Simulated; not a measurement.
# PtSe2: under pressure

The task, for PtSe2: compute its response and follow cell and modes under pressure.

The COD entry's cell or inner coordinates are ideal or old and differ from later refinements, so a difference from it is no clean test against experiment.

Method: DFT LDA, scalar-relativistic, plane waves, PAW.

5 further runs of the same task are left out: 5 set aside as unsound or not needed.

**Experimental background.**

Angle-resolved photoemission on a single crystal, cleaved in situ and held at 20 K, shows a type-II Dirac point on the Γ–A line. It lies 1.48 eV below the Fermi level at kz = 0.37 c*, where c* = 2π/c, and the cone is strongly tilted along the out-of-plane direction [1].

X-ray photoelectron spectroscopy places the main Pt 4f component, assigned to PtSe₂, at about 72.3 eV in films made by selenising platinum layers 0.5 nm [4] and 5 nm [2] thick. Both spectra also contain smaller contributions from oxides and unreacted metal [2, 4]. A film grown by metal-organic chemical vapour deposition gives 73.3 eV, with C 1s as the charge reference [5]. The two positions differ by 1.0 eV, so the absolute binding energy is less certain than either figure suggests.

Raman spectroscopy at room temperature gives the in-plane Eg mode at about 175 cm⁻¹ and the out-of-plane A1g mode at 205 cm⁻¹ in a bulk crystal [1]. Selenised films give about 176 and 210 cm⁻¹, the Eg mode rising slightly as the film becomes thinner [2]. Rounded positions near 200 and 300 cm⁻¹, given for Eg and A1g in bulk and atomically thin samples [3], conflict with these measurements and should not be used for comparison. Anharmonicity and thermal expansion should put the room-temperature frequencies slightly below those of a static harmonic calculation.

A weaker feature near 230 cm⁻¹ in selenised films is attributed to a longitudinal optical mode by analogy with related layered compounds [2]. In the film from 0.5 nm of platinum it resolves into peaks near 230 and 237 cm⁻¹, assigned jointly to the A2u and Eu longitudinal modes [4].

Low-frequency Raman and coherent phonon spectroscopy follow the layer-breathing modes of films grown by molecular beam epitaxy on ZnO(0001). Through a linear chain model, these yield C33 = 31.8 ± 0.95 GPa and, extrapolated to the bulk, a cross-plane longitudinal sound velocity of 1873 ± 42 m/s [6].

Sources

[1] "Experimental evidence of type-II Dirac fermions in PtSe2" (2017, arXiv:1703.04242)
[2] "High-performance hybrid electronic devices from layered PtSe2 films grown at low temperature" (2016, arXiv:1606.08673)
[3] "Atomically thin noble metal dichalcogenide: a broadband mid-infrared semiconductor" (2018, doi:10.1038/s41467-018-03935-0)
[4] "Raman Characterization of Platinum Diselenide Thin Films" (2015, arXiv:1512.09317)
[5] "Metal-Organic Chemical Vapor Deposition of PtSe2" (2023, arXiv:2301.13709)
[6] "Phonon dynamics and thermal conductivity of PtSe2 thin films: Impact of crystallinity and film thickness on heat dissipation" (2021, arXiv:2111.13395)

This is context; the session makes no direct comparison.

### Step 1. The starting structure

Symmetry: P-3m1, No. 164, trigonal system. The conventional cell has a = 3.741 Å, b = 3.741 Å, c = 4.764 Å, α = 90.00°, β = 90.00°, γ = 120.00°. Pt (site symmetry -3m) has 6 Se at 2.50 Å as nearest neighbours. Around Se (site symmetry 3m) lie 3 Pt at 2.50 Å.

Structure file:

```xyz
3
Lattice="3.7414 0.0000 0.0000 -1.8707 3.2402 0.0000 0.0000 0.0000 4.7642" Properties=species:S:1:pos:R:3 pbc="T T T"
Pt    0.0000    0.0000    0.0000
Se    0.0000    2.1601    1.2614
Se    1.8707    1.0801    3.5028
```

It is the result of an earlier relaxation at this level (volume 19.25 Å³/atom; gap on the mesh: none (metal)).

### Step 2. Relaxing at 20 GPa

At a set pressure the run lowers the enthalpy E + PV, so the energy alone may rise along the way.

input.yaml reads:

```yaml
crystal:
  lattice:
    - [3.7414042287, 0.0, 0.0]
    - [-1.8707021144, 3.2401511079, 0.0]
    - [0.0, 0.0, 4.7642008407]
  atoms:
    - { symbol: Pt, position: [0.0, 0.0, 0.0] }
    - { symbol: Se, position: [0.3333333333, 0.6666666667, 0.2647678366] }
    - { symbol: Se, position: [0.6666666667, 0.3333333333, 0.7352321634] }
basis:
  ecutwfc: 420
kpoints:
  mp_grid: { grid: [12, 12, 8] }
hamiltonian:
  xc: lda
scf:
  occupations: { method: fermi_dirac, width: 0.15 }
output:
  forces: true
  stress: true
  eigenvalues: true
relax:
  adjacent_minimum: "off"
  f_tol: 0.001
  max_steps: 60
  cell: { stress_tol: 0.02, p_target: 20.0 }
```

Run with:

```bash
> dft run input.yaml --threads 1 --pin off --max-ram 3072MiB --backend cpu --events-out ev --progress --plain --runs-dir out
```

What it wrote:

```text
Warning: RAYON_NUM_THREADS=1 ignored (pool sized by the plan → 1); use --threads N
band count auto-derived: 31 (N_el = 50.0; filled up to band 25; 30 by the electrons, moments and atoms)
Engine: dft, x86_64-unknown-linux-gnu
Pseudopotentials: kind: paw
Pseudopotential: Pt, paw, valence charge 18, recommended cutoff 420 eV (normal), Pt.paw
Pseudopotential: Se, paw, valence charge 16, recommended cutoff 420 eV (normal), Se.paw
Functional definition: SPW92
  exchange = slater_x
  correlation = pw_c
Crystal: 3 atoms, lattice volume = 57.755 Å³
Basis set: ecut = 420 eV, 1119 PW (Γ)
Bands: 31, of which v1, the nominal top of the filled ones, is band 25 counted from 1 (24 counted from 0)
Symmetry: 12 space group operations
Space group: P-3m1 (ITA 164), of the structure as read, at distance tolerance 3.9e-5 Å
k-points: 131 of 1152
Non-local potential: Pt, projectors of the file, l = 0: 3, l = 1: 2, l = 2: 2, l = 3: 1
Non-local potential: Se, projectors of the file, l = 0: 2, l = 1: 2, l = 2: 3, l = 3: 1
PAW form: soft (Blöchl's): semilocal exchange-correlation on the pseudo side does not see the compensation charge
PAW frozen core: Pt, regenerated for the run's functional, and the local potential with it (the file was generated under x = pbe(κ = 0.804, μ = 0.2195149727645171), c = pbe(β = 0.06672455060314922))
PAW frozen core: Se, regenerated for the run's functional, and the local potential with it (the file was generated under x = pbe(κ = 0.804, μ = 0.2195149727645171), c = pbe(β = 0.06672455060314922))
PAW one-centre angular grid: Pt, 590 points (default); XC on 64 Gauss nodes
PAW one-centre angular grid: Se, 590 points (default); XC on 64 Gauss nodes
Initial density: superposition of atomic densities (neutral atoms: chi_scale 0, normalization atom), corrected by the library's trained network
Initial wavefunctions: pseudopotential atomic-orbital guess
Functional: x = slater, c = lda
SCF iter   1: F=—  HF=-23012.807120 eV  |F-HF|=—  |Δ(HF+E_count)|=         —  Δρ=4.95e-3  dr2=6.44e-3  ethr=1.77e-3  ⟨swp⟩=5.2  Hψ=15515  notcnv=0
preconditioner: auto → LDOS  [metal: Δε(μ)=0.061 eV  Ē_g=10.931 eV  σ=0.150 eV  W_gap=0.10  n_scr=22 (ndim 8)  ℏωp=22.9 eV  f_vac=0.020  D(μ)=0.76/eV (n_scr^D=2)  β→1.0]
SCF iter   2: F=—  HF=-23012.807498 eV  |F-HF|=—  |Δ(HF+E_count)|=   3.78e-4  Δρ=1.77e-3  dr2=2.66e-3  ethr=1.29e-5  ⟨swp⟩=2.0  Hψ=7870  notcnv=0
SCF iter   3: F=—  HF=-23012.806469 eV  |F-HF|=—  |Δ(HF+E_count)|=   1.03e-3  Δρ=5.12e-4  dr2=2.58e-4  ethr=5.33e-6  ⟨swp⟩=2.0  Hψ=6828  notcnv=0
SCF iter   4: F=—  HF=-23012.806374 eV  |F-HF|=—  |Δ(HF+E_count)|=   9.56e-5  Δρ=8.34e-5  dr2=2.20e-6  ethr=5.15e-7  ⟨swp⟩=2.3  Hψ=6221  notcnv=0
SCF iter   5: F=—  HF=-23012.806377 eV  |F-HF|=—  |Δ(HF+E_count)|=   3.16e-6  Δρ=2.10e-5  dr2=2.49e-7  ethr=4.40e-9  ⟨swp⟩=2.0  Hψ=7012  notcnv=0
SCF iter   6: F=-23012.806377 eV  HF=-23012.806377 eV  |F-HF|=1.86e-10  |Δ(HF+E_count)|=   7.79e-8  Δρ=3.46e-6  dr2=3.87e-9  ethr=2.00e-10  ⟨swp⟩=5.1  Hψ=17441  notcnv=0
SCF 1 converged in 6 iterations: F = -23012.806377 eV  dr2 = 3.87e-9
relax step   1: F+E_penalty+E_count = -23012.80637670 eV  Δ(F+E_penalty+E_count) = +0.000e0 eV  max|allowed force component| = 1.164e-4 eV/Å  Δτ_max = 0.0000 Å  P = -0.004 GPa  Ω = 57.755 Å³  (6 SCF iters, dr2 threshold 1.00e-7 eV, accepted)
Crystal: 3 atoms, lattice volume = 50.551 Å³
Basis set: ecut = 420 eV, 981 PW (Γ)
Initial density: handed on by an earlier stage of this run
Initial wavefunctions: those handed on with the density
iter 1 solved again at ethr=5.39e-5 eV; its pass at ethr=3.10e-3 eV (dr2=2.70e-2 eV) is discarded
SCF iter   1: F=—  HF=-23012.474159 eV  |F-HF|=—  |Δ(HF+E_count)|=         —  Δρ=9.18e-3  dr2=2.73e-2  ethr=5.39e-5  ⟨swp⟩=1.8  Hψ=20042  notcnv=0
preconditioner: auto → Kerker (q_TF=auto, 2.723 Å⁻¹)  [metal: Δε(μ)=0.086 eV  Ē_g=11.726 eV  σ=0.150 eV  W_gap=0.14  n_scr=20 (ndim 8)  ℏωp=24.5 eV  f_vac=0.001  D(μ)=0.72/eV (n_scr^D=2)]
SCF iter   2: F=—  HF=-23012.468714 eV  |F-HF|=—  |Δ(HF+E_count)|=   5.45e-3  Δρ=4.85e-3  dr2=6.44e-3  ethr=5.39e-5  ⟨swp⟩=1.5  Hψ=4746  notcnv=0
SCF iter   3: F=—  HF=-23012.467626 eV  |F-HF|=—  |Δ(HF+E_count)|=   1.09e-3  Δρ=1.42e-3  dr2=9.48e-4  ethr=1.29e-5  ⟨swp⟩=2.0  Hψ=7209  notcnv=0
SCF iter   4: F=—  HF=-23012.467469 eV  |F-HF|=—  |Δ(HF+E_count)|=   1.57e-4  Δρ=4.45e-4  dr2=1.42e-4  ethr=1.90e-6  ⟨swp⟩=2.9  Hψ=7157  notcnv=0
SCF iter   5: F=—  HF=-23012.467459 eV  |F-HF|=—  |Δ(HF+E_count)|=   1.04e-5  Δρ=1.58e-4  dr2=2.34e-5  ethr=2.83e-7  ⟨swp⟩=2.0  Hψ=5578  notcnv=0
SCF iter   6: F=—  HF=-23012.467452 eV  |F-HF|=—  |Δ(HF+E_count)|=   6.64e-6  Δρ=5.17e-5  dr2=2.20e-6  ethr=4.67e-8  ⟨swp⟩=2.0  Hψ=6795  notcnv=0
SCF iter   7: F=-23012.467452 eV  HF=-23012.467452 eV  |F-HF|=5.44e-8  |Δ(HF+E_count)|=   1.86e-7  Δρ=1.20e-5  dr2=1.32e-7  ethr=6.00e-10  ⟨swp⟩=3.2  Hψ=16398  notcnv=0
SCF 2 converged in 7 iterations: F = -23012.467452 eV  dr2 = 1.32e-7
relax step   2: F+E_penalty+E_count = -23012.46745162 eV  Δ(F+E_penalty+E_count) = +3.389e-1 eV  max|allowed force component| = 5.827e-1 eV/Å  Δτ_max = 0.0695 Å  P = +19.405 GPa  Ω = 50.551 Å³  energy of the carried Pulay correction = +1.937e-3 eV  (7 SCF iters, dr2 threshold 3.00e-7 eV, accepted)
Crystal: 3 atoms, lattice volume = 48.714 Å³
Basis set: ecut = 420 eV, 939 PW (Γ)
iter 1 solved again at ethr=1.02e-5 eV; its pass at ethr=3.10e-3 eV (dr2=5.12e-3 eV) is discarded
SCF iter   1: F=—  HF=-23012.310589 eV  |F-HF|=—  |Δ(HF+E_count)|=         —  Δρ=4.82e-3  dr2=5.12e-3  ethr=1.02e-5  ⟨swp⟩=2.0  Hψ=23782  notcnv=0
preconditioner: auto → Kerker (q_TF=auto, 2.740 Å⁻¹)  [metal: Δε(μ)=0.014 eV  Ē_g=11.853 eV  σ=0.150 eV  W_gap=0.02  n_scr=20 (ndim 8)  ℏωp=25.0 eV  f_vac=0.000  D(μ)=0.67/eV (n_scr^D=2)]
SCF iter   2: F=—  HF=-23012.309840 eV  |F-HF|=—  |Δ(HF+E_count)|=   7.50e-4  Δρ=2.53e-3  dr2=1.25e-3  ethr=1.02e-5  ⟨swp⟩=1.0  Hψ=4067  notcnv=0
SCF iter   3: F=—  HF=-23012.309709 eV  |F-HF|=—  |Δ(HF+E_count)|=   1.30e-4  Δρ=5.08e-4  dr2=1.11e-4  ethr=2.49e-6  ⟨swp⟩=2.0  Hψ=6815  notcnv=0
SCF iter   4: F=—  HF=-23012.309696 eV  |F-HF|=—  |Δ(HF+E_count)|=   1.37e-5  Δρ=1.43e-4  dr2=1.75e-5  ethr=2.22e-7  ⟨swp⟩=2.0  Hψ=6592  notcnv=0
SCF iter   5: F=—  HF=-23012.309690 eV  |F-HF|=—  |Δ(HF+E_count)|=   6.02e-6  Δρ=5.91e-5  dr2=3.78e-6  ethr=3.49e-8  ⟨swp⟩=2.1  Hψ=6669  notcnv=0
SCF iter   6: F=—  HF=-23012.309688 eV  |F-HF|=—  |Δ(HF+E_count)|=   1.55e-6  Δρ=2.94e-5  dr2=6.56e-7  ethr=7.56e-9  ⟨swp⟩=2.0  Hψ=6822  notcnv=0
SCF iter   7: F=-23012.309688 eV  HF=-23012.309688 eV  |F-HF|=2.80e-8  |Δ(HF+E_count)|=   8.66e-8  Δρ=9.72e-6  dr2=5.37e-8  ethr=6.00e-10  ⟨swp⟩=5.3  Hψ=17590  notcnv=0
SCF 3 converged in 7 iterations: F = -23012.309688 eV  dr2 = 5.37e-8
relax step   3: F+E_penalty+E_count = -23012.30968807 eV  Δ(F+E_penalty+E_count) = +1.578e-1 eV  max|allowed force component| = 1.172e-2 eV/Å  Δτ_max = 0.0519 Å  P = +22.339 GPa  Ω = 48.714 Å³  energy of the carried Pulay correction = +2.459e-3 eV  (7 SCF iters, dr2 threshold 3.00e-7 eV, accepted)
[... 11 lines left out ...]
relax step   4: F+E_penalty+E_count = -23012.38544165 eV  Δ(F+E_penalty+E_count) = -7.575e-2 eV  max|allowed force component| = 7.522e-4 eV/Å  Δτ_max = 0.0092 Å  P = +19.782 GPa  Ω = 49.280 Å³  energy of the carried Pulay correction = +2.289e-3 eV  (6 SCF iters, dr2 threshold 3.00e-7 eV, accepted)
[... 7 lines left out ...]
relax step   5: F+E_penalty+E_count = -23012.37779552 eV  Δ(F+E_penalty+E_count) = +7.646e-3 eV  max|allowed force component| = 1.718e-3 eV/Å  Δτ_max = 0.0007 Å  P = +19.997 GPa  Ω = 49.219 Å³  energy of the carried Pulay correction = +2.307e-3 eV  (3 SCF iters, dr2 threshold 1.52e-7 eV, accepted)
[... 9 lines left out ...]
relax step   6: F+E_penalty+E_count = -23012.37799065 eV  Δ(F+E_penalty+E_count) = -1.951e-4 eV  max|allowed force component| = 1.022e-4 eV/Å  Δτ_max = 0.0001 Å  P = +20.001 GPa  Ω = 49.220 Å³  energy of the carried Pulay correction = +2.306e-3 eV  (5 SCF iters, dr2 threshold 1.84e-10 eV, accepted)
Initial wavefunctions: pseudopotential atomic-orbital guess (no wavefunctions were taken with the density)
iter 1 solved again at ethr=6.30e-8 eV; its pass at ethr=3.10e-3 eV (dr2=3.15e-5 eV) is discarded
SCF iter   1: F=—  HF=-23012.375781 eV  |F-HF|=—  |Δ(HF+E_count)|=         —  Δρ=2.39e-4  dr2=3.53e-6  ethr=6.30e-8  ⟨swp⟩=3.0  Hψ=25926  notcnv=0
SCF iter   2: F=—  HF=-23012.375779 eV  |F-HF|=—  |Δ(HF+E_count)|=   1.89e-6  Δρ=1.28e-4  dr2=1.23e-6  ethr=7.06e-9  ⟨swp⟩=2.6  Hψ=7954  notcnv=0
SCF iter   3: F=—  HF=-23012.375779 eV  |F-HF|=—  |Δ(HF+E_count)|=   2.81e-7  Δρ=3.90e-5  dr2=1.53e-7  ethr=2.46e-9  ⟨swp⟩=2.0  Hψ=4192  notcnv=0
SCF iter   4: F=—  HF=-23012.375779 eV  |F-HF|=—  |Δ(HF+E_count)|=   9.23e-9  Δρ=5.01e-6  dr2=9.65e-9  ethr=3.06e-10  ⟨swp⟩=2.9  Hψ=7003  notcnv=0
SCF iter   5: F=—  HF=-23012.375779 eV  |F-HF|=—  |Δ(HF+E_count)|=   4.42e-9  Δρ=1.96e-6  dr2=1.26e-9  ethr=1.93e-11  ⟨swp⟩=2.3  Hψ=5766  notcnv=0
SCF iter   6: F=—  HF=-23012.375779 eV  |F-HF|=—  |Δ(HF+E_count)|=  6.26e-10  Δρ=2.30e-7  dr2=2.55e-11  ethr=2.53e-12  ⟨swp⟩=2.7  Hψ=7168  notcnv=0
SCF iter   7: F=-23012.375779 eV  HF=-23012.375779 eV  |F-HF|=0.00e0  |Δ(HF+E_count)|=  1.46e-11  Δρ=6.00e-8  dr2=2.96e-12  ethr=1.00e-12  ⟨swp⟩=5.0  Hψ=17076  notcnv=0
SCF 7 converged in 7 iterations: F = -23012.375779 eV  dr2 = 2.96e-12
relax step   7: F+E_penalty+E_count = -23012.37577940 eV  Δ(F+E_penalty+E_count) = +2.211e-3 eV  max|allowed force component| = 2.639e-4 eV/Å  Δτ_max = 0.0000 Å  P = +19.998 GPa  Ω = 49.220 Å³  stress off target by 1.45e-2 GPa  SCF on the basis re-selected at this cell (its energy is not comparable with the rows above)  (7 SCF iters)
basis re-selected at this cell: Δ(F+E_penalty+E_count) = +2.211e-3 eV, ΔP = -0.003 GPa vs the last step (what re-selecting the basis moved, of the pressure what is left beyond the Pulay correction that the steps carried, after the strain that the cell walked since its last selection, with what the two solves' SCF thresholds leave and, on support functions, any second-order correction that the steps lacked; it is no measure of the basis error at this ecutwfc). The dense FFT grid was sized anew with the basis: this SCF ran on 25×25×30 points, the steps before it on 27×27×32, so part of this shift can come from that change (see relax.cell in the input reference). This SCF's stress stands 1.45e-2 GPa from its target on what of the cell is left free (relax.cell.stress_tol is 2.00e-2 GPa) and its largest allowed force component is 2.64e-4 eV/Å (relax.f_tol is 1.00e-3 eV/Å): within both
SCF converged after 7 iterations
Free energy (F): -23012.375779 eV
Harris-Foulkes:  -23012.375779 eV  (|F-HF|=0.00e0)
Internal energy: -23012.325627 eV  (E = F + TS)
E sigma→0 (E₀):  -23012.350703 eV
Entropy (-TS):   -0.050152 eV (-16.717 meV/atom)
Fermi energy:    17.324110 eV
--- Per-component energies (eV) ---
  E_band       = -777.917059
  E_kinetic    = 887.858475
  E_local      = -5656.501135  (includes V_loc(G=0)·N_el)
  E_nonlocal   = -968.793735
  E_hartree    = 2669.454545
  E_xc         = -473.374922
  E_vxc        = -507.273827  (∫ρ·V_xc dr)
  E_paw        = -12833.878817  (= ΣΔE_a)
  E_vpaw       = 127.885036  (= ΣTr[D̂ρ^β])
  E_aug_tail   = -0.001024  (compensation charges beyond the density's cutoff)
  E_ewald      = -6641.987609
  E_core_change = 4.898594  (= ΣΔE_core)
  E_smearing   = -0.050152  (= −TS)
  E_closure    = 0.000000  (closes the sum)
  Σ components = -23012.375779   (vs F -23012.375779, Δ=0.00e0)
--- Forces (eV/Å), atoms counted from 1 ---
  atom   1  Pt     0.00000000     0.00000000     0.00000000
  atom   2  Se     0.00000000     0.00000000     0.00026387
  atom   3  Se    -0.00000000    -0.00000000    -0.00026387
  max |Σ_I F_I| component: 2.31e-18 eV/Å
--- Stress (GPa, compression-positive) ---
       20.003594       0.000000      -0.000000
        0.000000      20.003594       0.000000
       -0.000000       0.000000      19.985544
  P = ⅓ Tr σ = 19.9976 GPa (199.976 kbar)
--- Band table (eV; the first three rows and the last of 131) ---
  k-point 0: bands = ["-82.3875", "-36.5842", "-36.5842", "-36.4838", "-31.6474", "-31.6474", "-31.6346", "-31.6346", "-31.6289", "-31.6289", "-31.6275", "-31.6204", "-31.6176", "-31.6176", "0.0132", "4.9686", "9.0637", "10.1420", "10.1420", "13.0556", "13.0556", "14.6633", "16.2483", "16.2483", "17.8237", "17.8237", "18.2805", "20.2816", "22.4290", "24.5375", "24.5375"]
  k-point 1: bands = ["-82.3875", "-36.5842", "-36.5842", "-36.4839", "-31.6467", "-31.6467", "-31.6350", "-31.6350", "-31.6284", "-31.6284", "-31.6276", "-31.6203", "-31.6183", "-31.6183", "0.1260", "4.5503", "9.5228", "10.1769", "10.1769", "13.0221", "13.0221", "14.6580", "15.9310", "15.9310", "17.9269", "18.2363", "18.2363", "20.2778", "23.0177", "24.5448", "24.5448"]
  k-point 2: bands = ["-82.3875", "-36.5842", "-36.5842", "-36.4842", "-31.6448", "-31.6448", "-31.6360", "-31.6360", "-31.6278", "-31.6274", "-31.6274", "-31.6201", "-31.6201", "-31.6200", "0.4602", "3.6545", "10.2642", "10.2642", "10.5331", "12.9533", "12.9533", "14.6262", "15.3837", "15.3837", "16.9441", "19.0702", "19.0702", "20.8967", "24.0124", "24.4530", "24.4530"]
  k-point 130: bands = ["-82.3871", "-36.5943", "-36.5943", "-36.4836", "-31.6420", "-31.6369", "-31.6369", "-31.6323", "-31.6317", "-31.6282", "-31.6282", "-31.6231", "-31.6225", "-31.6225", "2.9378", "2.9378", "9.5134", "9.5134", "10.9888", "11.3559", "12.7651", "12.7651", "13.5479", "14.5424", "14.5424", "20.8767", "20.8767", "24.5259", "25.1344", "25.6521", "25.6521"]
--- Relaxed structure (6 steps of the walk, 6 accepted, 1 SCFs on fresh bases) ---
  F+E_penalty+E_count = -23012.37577940 eV   max|allowed force component| = 2.639e-4 eV/Å   (the final SCF, on the basis selected at the relaxed cell)
  cell:  # Å, volume = 49.2202 Å³
    - [3.6423875680786657, 2.8103485860680795e-11, -8.811437932131977e-18]
    - [-1.8211937840636712, 3.1544001643706943, -8.811437931896491e-18]
    - [-1.1220241769475804e-17, -1.9434028817938653e-17, 4.283908202570095]
  atoms:
    - { symbol: Pt, position: [7.828789697279397e-34, 3.0311828284461795e-34, -5.934729841099874e-67] }
    - { symbol: Se, position: [0.3333333333333333, 0.6666666666666666, 0.2884420509768657] }
    - { symbol: Se, position: [0.6666666666666665, 0.33333333333333326, 0.7115579490231342] }
```

It took 1.7 min on 1 thread of AMD EPYC 7R43 (Zen 3), shared host; peak memory 0.52 GiB.

The steps of the relaxation:

| step | energy from step 1 (eV/cell) | largest force component (eV/Å) | pressure (GPa) | volume (Å³) |
| --- | --- | --- | --- | --- |
| 1 | 0.0000 | 0.0001 | 0.00 | 57.76 |
| 2 | 0.3389 | 0.5827 | 19.41 | 50.55 |
| 3 | 0.4967 | 0.0117 | 22.34 | 48.71 |
| 4 | 0.4209 | 0.0008 | 19.78 | 49.28 |
| 5 | 0.4286 | 0.0017 | 20.00 | 49.22 |
| 6 | 0.4284 | 0.0001 | 20.00 | 49.22 |
| 7 | 0.4306 | 0.0003 | 20.00 | 49.22 |

Step 1 is the start. Step 7 repeats the geometry before it on a plane-wave basis chosen anew for that cell, so its energy need not be comparable with the rows above.

«Before» is this run's own start.

|  | before | after | change |
| --- | --- | --- | --- |
| a (Å) | 3.741 | 3.642 | -2.6 % |
| b (Å) | 3.741 | 3.642 | -2.6 % |
| c (Å) | 4.764 | 4.284 | -10.1 % |
| volume (Å³/atom) | 19.25 | 16.41 | -14.8 % |
| shortest distance (Å) | 2.501 | 2.439 | -2.5 % |
| space group (0.01 Å) | P-3m1 | P-3m1 | same |

The run keeps the 12 symmetry operations of the start, so it could not have lowered the symmetry.

### Step 3. Changing settings: xc_grid 3

input.yaml reads:

```yaml
crystal:
  lattice:
    - [3.6423875681, 0.0, 0.0]
    - [-1.8211937841, 3.1544001644, 0.0]
    - [0.0, 0.0, 4.2839082026]
  atoms:
    - { symbol: Pt, position: [0.0, 0.0, 0.0] }
    - { symbol: Se, position: [0.3333333333, 0.6666666667, 0.288442051] }
    - { symbol: Se, position: [0.6666666667, 0.3333333333, 0.711557949] }
basis:
  ecutwfc: 420
  xc_grid: 3
kpoints:
  mp_grid: { grid: [12, 12, 8] }
hamiltonian:
  xc: lda
scf:
  occupations: { method: fermi_dirac, width: 0.15 }
output:
  forces: true
  eigenvalues: true
  stress: true
```

Run with:

```bash
> dft run input.yaml --threads 1 --pin off --max-ram 3072MiB --backend cpu --events-out ev --progress --plain --runs-dir out
```

What it wrote, shortened:

```text
Warning: RAYON_NUM_THREADS=1 ignored (pool sized by the plan → 1); use --threads N
[...]
[... 4 set-up lines as earlier in the session ...]
[...]
Crystal: 3 atoms, lattice volume = 49.220 Å³
Basis set: ecut = 420 eV, 975 PW (Γ), exchange–correlation on 75×75×90 points (27 copies of the dense FFT grid, shifted against one another)
Bands: 30, of which v1, the nominal top of the filled ones, is band 25 counted from 1 (24 counted from 0)
[... 1 set-up line as earlier in the session ...]
Space group: P-3m1 (ITA 164), of the structure as read, at distance tolerance 3.7e-5 Å
k-points: 131 of 1152
[...]
SCF iter   1: F=—  HF=-23012.379148 eV  |F-HF|=—  |Δ(HF+E_count)|=         —  Δρ=6.68e-3  dr2=1.67e-2  ethr=1.77e-3  ⟨swp⟩=5.1  Hψ=14964  notcnv=0
[...]
SCF iter   7: F=-23012.375781 eV  HF=-23012.375781 eV  |F-HF|=1.34e-8  |Δ(HF+E_count)|=   4.85e-8  Δρ=5.13e-6  dr2=2.15e-8  ethr=2.00e-10  ⟨swp⟩=4.5  Hψ=15175  notcnv=0
[...]
SCF converged after 7 iterations
Free energy (F): -23012.375781 eV
[...]
E sigma→0 (E₀):  -23012.350704 eV
Entropy (-TS):   -0.050153 eV (-16.718 meV/atom)
Fermi energy:    17.324127 eV
[...]
--- Forces (eV/Å), atoms counted from 1 ---
  atom   1  Pt     0.00000000     0.00000000     0.00000000
  atom   2  Se    -0.00000000     0.00000000     0.00031127
  atom   3  Se     0.00000000    -0.00000000    -0.00031127
[...]
--- Stress (GPa, compression-positive) ---
       20.003797      -0.000000      -0.000000
       -0.000000      20.003797       0.000000
       -0.000000       0.000000      19.985982
  P = ⅓ Tr σ = 19.9979 GPa (199.979 kbar)
--- Band table (eV; the first three rows and the last of 131) ---
[...]
```

It took 14 s on 1 thread of AMD EPYC 7R43 (Zen 3), shared host; peak memory 0.47 GiB.

```tsv
run	ending	energy change	pressure (GPa)	gap (eV)	force (eV/Å)	cycles	time
step 2	converged	0	20.0	0.00	0.00	41	1.7 min
variant	converged	0.0 meV/atom	20.0	0.00	0.00	7	14 s
```

Changing the numerical grids hardly moves the energy: 0.0 meV/atom.

[end of part 1 of 2]
